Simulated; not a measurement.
**C4H7InO: one molecule under many settings**

Aim: run C4H7InO under a spread of inputs, and see what each costs and gives.

The runs use an electronic-structure code, Gaussian basis; the settings change from run to run.

1 further run of the same task is left out (for a known fault of the program). Runs told in other sessions of the task aren't counted.

### 1 The relaxed structure

An earlier PBE0-D4 in a triple-zeta def2 set relaxation fixed the geometry. In takes a core potential in def2 sets; no spin-orbit term is included.

SMILES `C#C[C](C)(O)[InH2]`, 13 atoms, charge 0, spin multiplicity 1.

Atoms are counted from 1 here; the program's logs count them from 0.

Bond lengths: C1–C2 1.205 Å, C1–H7 1.064 Å, C2–C3 1.441 Å, C3–C4 1.517 Å, C3–O5 1.438 Å, C3–In6 2.210 Å, C4–H8 1.092 Å, C4–H9 1.091 Å, C4–H10 1.097 Å, O5–H11 0.965 Å, In6–H12 1.727 Å, In6–H13 1.719 Å. Angles: C2–C1–H7 179.3°, C1–C2–C3 179.9°, C2–C3–C4 112.2°, C2–C3–O5 111.6°, C2–C3–In6 110.1°, C4–C3–O5 111.1°, C4–C3–In6 115.4°, O5–C3–In6 95.4°, C3–C4–H8 110.9°, C3–C4–H9 110.5°, C3–C4–H10 110.6°, H8–C4–H9 108.6°, H8–C4–H10 107.7°, H9–C4–H10 108.4°, C3–O5–H11 108.9°, C3–In6–H12 116.5°, C3–In6–H13 118.1°, H12–In6–H13 125.2°.

### 2 B97M-V/def2-mTZVPP

The input, in.yaml:

```yaml
crystal:
  periodic: [false, false, false]
  atoms:
    - {symbol: C, position_ang: [-2.148029, 0.357740, 1.293064]}
    - {symbol: C, position_ang: [-1.079280, 0.168830, 0.769813]}
    - {symbol: C, position_ang: [0.199210, -0.054794, 0.144559]}
    - {symbol: C, position_ang: [0.343001, -1.473352, -0.372983]}
    - {symbol: O, position_ang: [1.285258, 0.287899, 1.023246]}
    - {symbol: In, position_ang: [0.614961, 1.538586, -1.329035]}
    - {symbol: H, position_ang: [-3.092654, 0.535946, 1.749255]}
    - {symbol: H, position_ang: [-0.450030, -1.709609, -1.086280]}
    - {symbol: H, position_ang: [1.306725, -1.604193, -0.868436]}
    - {symbol: H, position_ang: [0.276380, -2.194206, 0.451171]}
    - {symbol: H, position_ang: [1.109395, -0.081035, 1.897262]}
    - {symbol: H, position_ang: [1.646148, 1.118504, -2.649473]}
    - {symbol: H, position_ang: [-0.011107, 3.109685, -1.022152]}
basis:
  gaussian: {orbitals: def2-mTZVPP}
hamiltonian: {xc: {name: B97M-V}}
```

Launch:

```
$ dft run in.yaml --threads 4 --pin off --events-out ev --progress --plain --max-ram 10444MiB
```

Output:

```text
Functional definition: B97M-V
  name "B97M-V"
  cite "Mardirossian & Head-Gordon, J. Chem. Phys. 142, 074111 (2015) doi:10.1063/1.4907719"
  cite "Becke, J. Chem. Phys. 107, 8554 (1997) doi:10.1063/1.475007"
  cite "Vydrov & Van Voorhis, J. Chem. Phys. 133, 244103 (2010) doi:10.1063/1.3521275"
  # Of w^i u^j: cxij and so on, Table III.
  parameter cx00 = 1.000
  parameter cx01 = 1.308
  parameter cx02 = 1.901
  parameter cx10 = 0.416
  parameter cx11 = 3.070
  parameter css00 = 1.000
  parameter css02 = -1.855
  parameter css10 = -5.668
  parameter css32 = -20.497
  parameter css42 = -20.364
  parameter cos00 = 1.000
  parameter cos01 = 1.573
  parameter cos03 = -6.298
  parameter cos10 = 2.535
  parameter cos32 = -6.427
  parameter b = 6.0
  parameter c = 0.01
  gx(w, u) = cx00 + cx01*u + cx02*u^2 + (cx10 + cx11*u)*w
  gss(w, u) = css00 + css02*u^2 + css10*w + (css32*w^3 + css42*w^4)*u^2
  gos(w, u) = cos00 + cos01*u + cos03*u^3 + cos10*w + cos32*w^3*u^2
  exchange = spin_sum(e_x_unif_s*gx(b97_w, b97_u_x))
  correlation = spin_sum(e_c_pw_mod_same_spin*gss(b97_w, b97_u_same))
      + integral(e_c_pw_mod_opposite_spin*gos(b97_w_opposite, b97_u_opposite)) + vv10(b, c)
1657 factors; their error is unknown
mean field evaluation 1: about -11469.1541 eV, gradient 7.2e1 eV
mean field evaluation 2: about -11401.9345 eV, gradient 1.5e2 eV
mean field evaluation 4: about -11481.0980 eV, gradient 1.4e1 eV
mean field evaluation 8: about -11481.6766 eV, gradient 3.0e-1 eV
mean field evaluation 16: about -11481.6487 eV, gradient 1.1e-3 eV
mean field -11481.64865941 eV, -421.9428056923 hartree, gradient 3.3e-5 eV, S^2 0.000000; 0 other end points of the search recorded, 0 dependent functions left out
reference -11481.64875856 eV, -421.9428093359 hartree; 30, 30 occupied and 141, 141 virtual orbitals, 1657 factors
Total energy: -11481.64875856 eV, -421.9428093359 hartree
```

It took 19 s on 4 threads of AMD EPYC, shared host.

### 3 PBE-QIDH/def2-TZVP

This run has unrestricted orbitals, density fitting with def2-universal-jkfit.

Edit in.yaml of step 2 so:

```diff
@@ -17,3 +17,5 @@
 basis:
-  gaussian: {orbitals: def2-mTZVPP}
-hamiltonian: {xc: {name: B97M-V}}
+  gaussian: {orbitals: def2-TZVP, fitting: {mean_field: def2-universal-jkfit}}
+magnetization: {spin_polarized: true, initial_magnetization: 0}
+hamiltonian: {xc: {name: PBE-QIDH}}
+output: {forces: true}
```

The command is unchanged.

Output, cut to the lines that bear on the results:

```text
Functional definition: PBE-QIDH
  name "PBE-QIDH"
  cite "Brémond, Sancho-García, Pérez-Jiménez & Adamo, J. Chem. Phys. 141, 031101 (2014) doi:10.1063/1.4890314"
  cite "Perdew, Burke & Ernzerhof, Phys. Rev. Lett. 77, 3865 (1996) doi:10.1103/PhysRevLett.77.3865"
[...]
721 factors; integrals over basis functions are off by at most 8.8e-1 eV
[...]
mean field -11456.24773549 eV, -421.0093389558 hartree, gradient 6.0e-6 eV, S^2 0.000000; 0 other end points of the search recorded, 0 dependent functions left out
9 core orbitals not correlated: weight in the atoms' cores, before any rotation towards them, 1.000 or more for the frozen orbitals, at most 0.000 for the correlated occupied ones
reference -11456.24775389 eV, -421.0093396319 hartree; 21, 21 occupied and 217, 217 virtual orbitals, 721 factors
second order -35.60804433 eV of doubles, -0.00000000 eV of singles
[...]
Atom 3 at     0.343001    -1.473352    -0.372983 Å, force    -0.000993    -0.035539     0.042942 eV/Å
Atom 4 at     1.285258     0.287899     1.023246 Å, force    -0.164453    -0.115659     0.090375 eV/Å
Atom 5 at     0.614961     1.538586    -1.329035 Å, force     0.008753    -0.088662     0.082835 eV/Å
Atom 6 at    -3.092654     0.535946     1.749255 Å, force     0.119416    -0.023393    -0.058134 eV/Å
Atom 7 at    -0.450030    -1.709609    -1.086280 Å, force     0.091570     0.044714     0.090174 eV/Å
Atom 8 at     1.306725    -1.604193    -0.868436 Å, force    -0.119734     0.026739     0.067493 eV/Å
Atom 9 at     0.276380    -2.194206     0.451171 Å, force     0.011968     0.094632    -0.098485 eV/Å
Atom 10 at     1.109395    -0.081035     1.897262 Å, force     0.023693     0.056268    -0.190467 eV/Å
Atom 11 at     1.646148     1.118504    -2.649473 Å, force    -0.095315     0.043475     0.115645 eV/Å
Atom 12 at    -0.011107     3.109685    -1.022152 Å, force     0.053332    -0.136623    -0.030579 eV/Å
Dipole moment:    -0.148346    -0.156929     0.023024 e Å
```

Wall time 58 s (4 threads of AMD EPYC, shared host); peak memory 1.1 GiB.

Largest force 0.310 eV/Å, dipole 1.04 D, ⟨S²⟩ 0.000.

### 4 RPA/x2c-TZVPPall

This run has coordinates scaled by 1.05, a point charge of 2.00 e beside it.

The input, in.yaml:

```yaml
crystal:
  periodic: [false, false, false]
  atoms:
    - {symbol: C, position_ang: [-2.255430, 0.375627, 1.357718]}
    - {symbol: C, position_ang: [-1.133244, 0.177272, 0.808304]}
    - {symbol: C, position_ang: [0.209171, -0.057534, 0.151787]}
    - {symbol: C, position_ang: [0.360152, -1.547019, -0.391632]}
    - {symbol: O, position_ang: [1.349521, 0.302293, 1.074408]}
    - {symbol: In, position_ang: [0.645709, 1.615515, -1.395487]}
    - {symbol: H, position_ang: [-3.247286, 0.562743, 1.836718]}
    - {symbol: H, position_ang: [-0.472532, -1.795090, -1.140594]}
    - {symbol: H, position_ang: [1.372061, -1.684403, -0.911858]}
    - {symbol: H, position_ang: [0.290199, -2.303916, 0.473729]}
    - {symbol: H, position_ang: [1.164864, -0.085087, 1.992125]}
    - {symbol: H, position_ang: [1.728456, 1.174429, -2.781947]}
    - {symbol: H, position_ang: [-0.011662, 3.265169, -1.073260]}
basis:
  gaussian: {orbitals: x2c-TZVPPall, point_charges: [{charge: 2.00, position_ang: [6.021, -0.265, -0.761]}]}
hamiltonian: {xc: {name: HF}}
correlation: {method: rpa}
```

Same command.

Output:

```text
Functional definition: HF
  name "HF"
  cite "Fock, Z. Phys. 61, 126 (1930) doi:10.1007/BF01340294"
  parent pbe
  exchange = exact_x
  correlation = 0
2107 factors; integrals over basis functions are off by at most 9.1e-4 eV
mean field evaluation 1: about -166224.9989 eV, gradient 4.1e1 eV
mean field evaluation 2: about -166225.1612 eV, gradient 4.2e1 eV
mean field evaluation 4: about -166229.7750 eV, gradient 5.7e0 eV
mean field evaluation 8: about -166229.8881 eV, gradient 6.1e-1 eV
mean field -166229.88931645 eV, -6108.8357577136 hartree, gradient 1.5e-6 eV, S^2 0.000000; 0 other end points of the search recorded, 0 dependent functions left out; unrestricted orbitals would lower it
mean field evaluation 16: about -166229.8500 eV, gradient 1.0e0 eV
23 core orbitals not correlated: weight in the atoms' cores, before any rotation towards them, 1.000 or more for the frozen orbitals, at most 0.000 for the correlated occupied ones
reference -166229.88931645 eV, -6108.8357577136 hartree; 21, 21 occupied and 269, 269 virtual orbitals, 2107 factors
Total energy: -166267.08600337 eV, -6110.2027107452 hartree
Relativity: scalar
```

It took 41 s on 4 threads of AMD EPYC, shared host; peak memory 1.2 GiB.

### 5 B2GP-PLYP/def2-SVPD

This run has a grid of angular degree 47.

The input, in.yaml:

```yaml
crystal:
  periodic: [false, false, false]
  atoms:
    - {symbol: C, position_ang: [-2.148029, 0.357740, 1.293064]}
    - {symbol: C, position_ang: [-1.079280, 0.168830, 0.769813]}
    - {symbol: C, position_ang: [0.199210, -0.054794, 0.144559]}
    - {symbol: C, position_ang: [0.343001, -1.473352, -0.372983]}
    - {symbol: O, position_ang: [1.285258, 0.287899, 1.023246]}
    - {symbol: In, position_ang: [0.614961, 1.538586, -1.329035]}
    - {symbol: H, position_ang: [-3.092654, 0.535946, 1.749255]}
    - {symbol: H, position_ang: [-0.450030, -1.709609, -1.086280]}
    - {symbol: H, position_ang: [1.306725, -1.604193, -0.868436]}
    - {symbol: H, position_ang: [0.276380, -2.194206, 0.451171]}
    - {symbol: H, position_ang: [1.109395, -0.081035, 1.897262]}
    - {symbol: H, position_ang: [1.646148, 1.118504, -2.649473]}
    - {symbol: H, position_ang: [-0.011107, 3.109685, -1.022152]}
basis:
  gaussian: {orbitals: def2-SVPD, final_grid: {core_spheres: 20, valence_spheres: 16, degree: 47}}
hamiltonian: {xc: {name: B2GP-PLYP}}
output: {forces: true}
```

The command is unchanged.

Output, cut to the lines that bear on the results:

```text
Functional definition: B2GP-PLYP
  name "B2GP-PLYP"
  cite "Karton, Tarnopolsky, Lamère, Schatz & Martin, J. Phys. Chem. A 112, 12868 (2008) doi:10.1021/jp801805p"
  cite "Becke, Phys. Rev. A 38, 3098 (1988) doi:10.1103/PhysRevA.38.3098"
  cite "Lee, Yang & Parr, Phys. Rev. B 37, 785 (1988) doi:10.1103/PhysRevB.37.785"
[...]
2012 factors; integrals over basis functions are off by at most 9.4e-4 eV
[...]
mean field -11448.21965973 eV, -420.7143126132 hartree, gradient 8.5e-6 eV, S^2 0.000000; 0 other end points of the search recorded, 0 dependent functions left out
9 core orbitals not correlated: weight in the atoms' cores, before any rotation towards them, 1.000 or more for the frozen orbitals, at most 0.000 for the correlated occupied ones
reference -11448.21981821 eV, -420.7143184370 hartree; 21, 21 occupied and 161, 161 virtual orbitals, 2012 factors
[...]
Atom 3 at     0.343001    -1.473352    -0.372983 Å, force     0.057855    -0.053466     0.027092 eV/Å
Atom 4 at     1.285258     0.287899     1.023246 Å, force     0.115871     0.008006     0.178882 eV/Å
Atom 5 at     0.614961     1.538586    -1.329035 Å, force     0.061598     0.106248    -0.119546 eV/Å
Atom 6 at    -3.092654     0.535946     1.749255 Å, force    -0.213715     0.039479     0.105153 eV/Å
Atom 7 at    -0.450030    -1.709609    -1.086280 Å, force    -0.122383    -0.027864    -0.111605 eV/Å
Atom 8 at     1.306725    -1.604193    -0.868436 Å, force     0.138601    -0.030659    -0.072151 eV/Å
Atom 9 at     0.276380    -2.194206     0.451171 Å, force    -0.005189    -0.104213     0.115940 eV/Å
Atom 10 at     1.109395    -0.081035     1.897262 Å, force     0.089634     0.007616     0.081738 eV/Å
Atom 11 at     1.646148     1.118504    -2.649473 Å, force     0.028462    -0.001554    -0.041709 eV/Å
Atom 12 at    -0.011107     3.109685    -1.022152 Å, force    -0.017033     0.050292     0.006178 eV/Å
Dipole moment:    -0.174609    -0.159632     0.015327 e Å
```

Run time: 58 s. Hardware: 4 threads of AMD EPYC, shared host; peak memory 0.8 GiB.

Largest force 1.409 eV/Å, dipole 1.14 D.

[end of part 1 of 2]
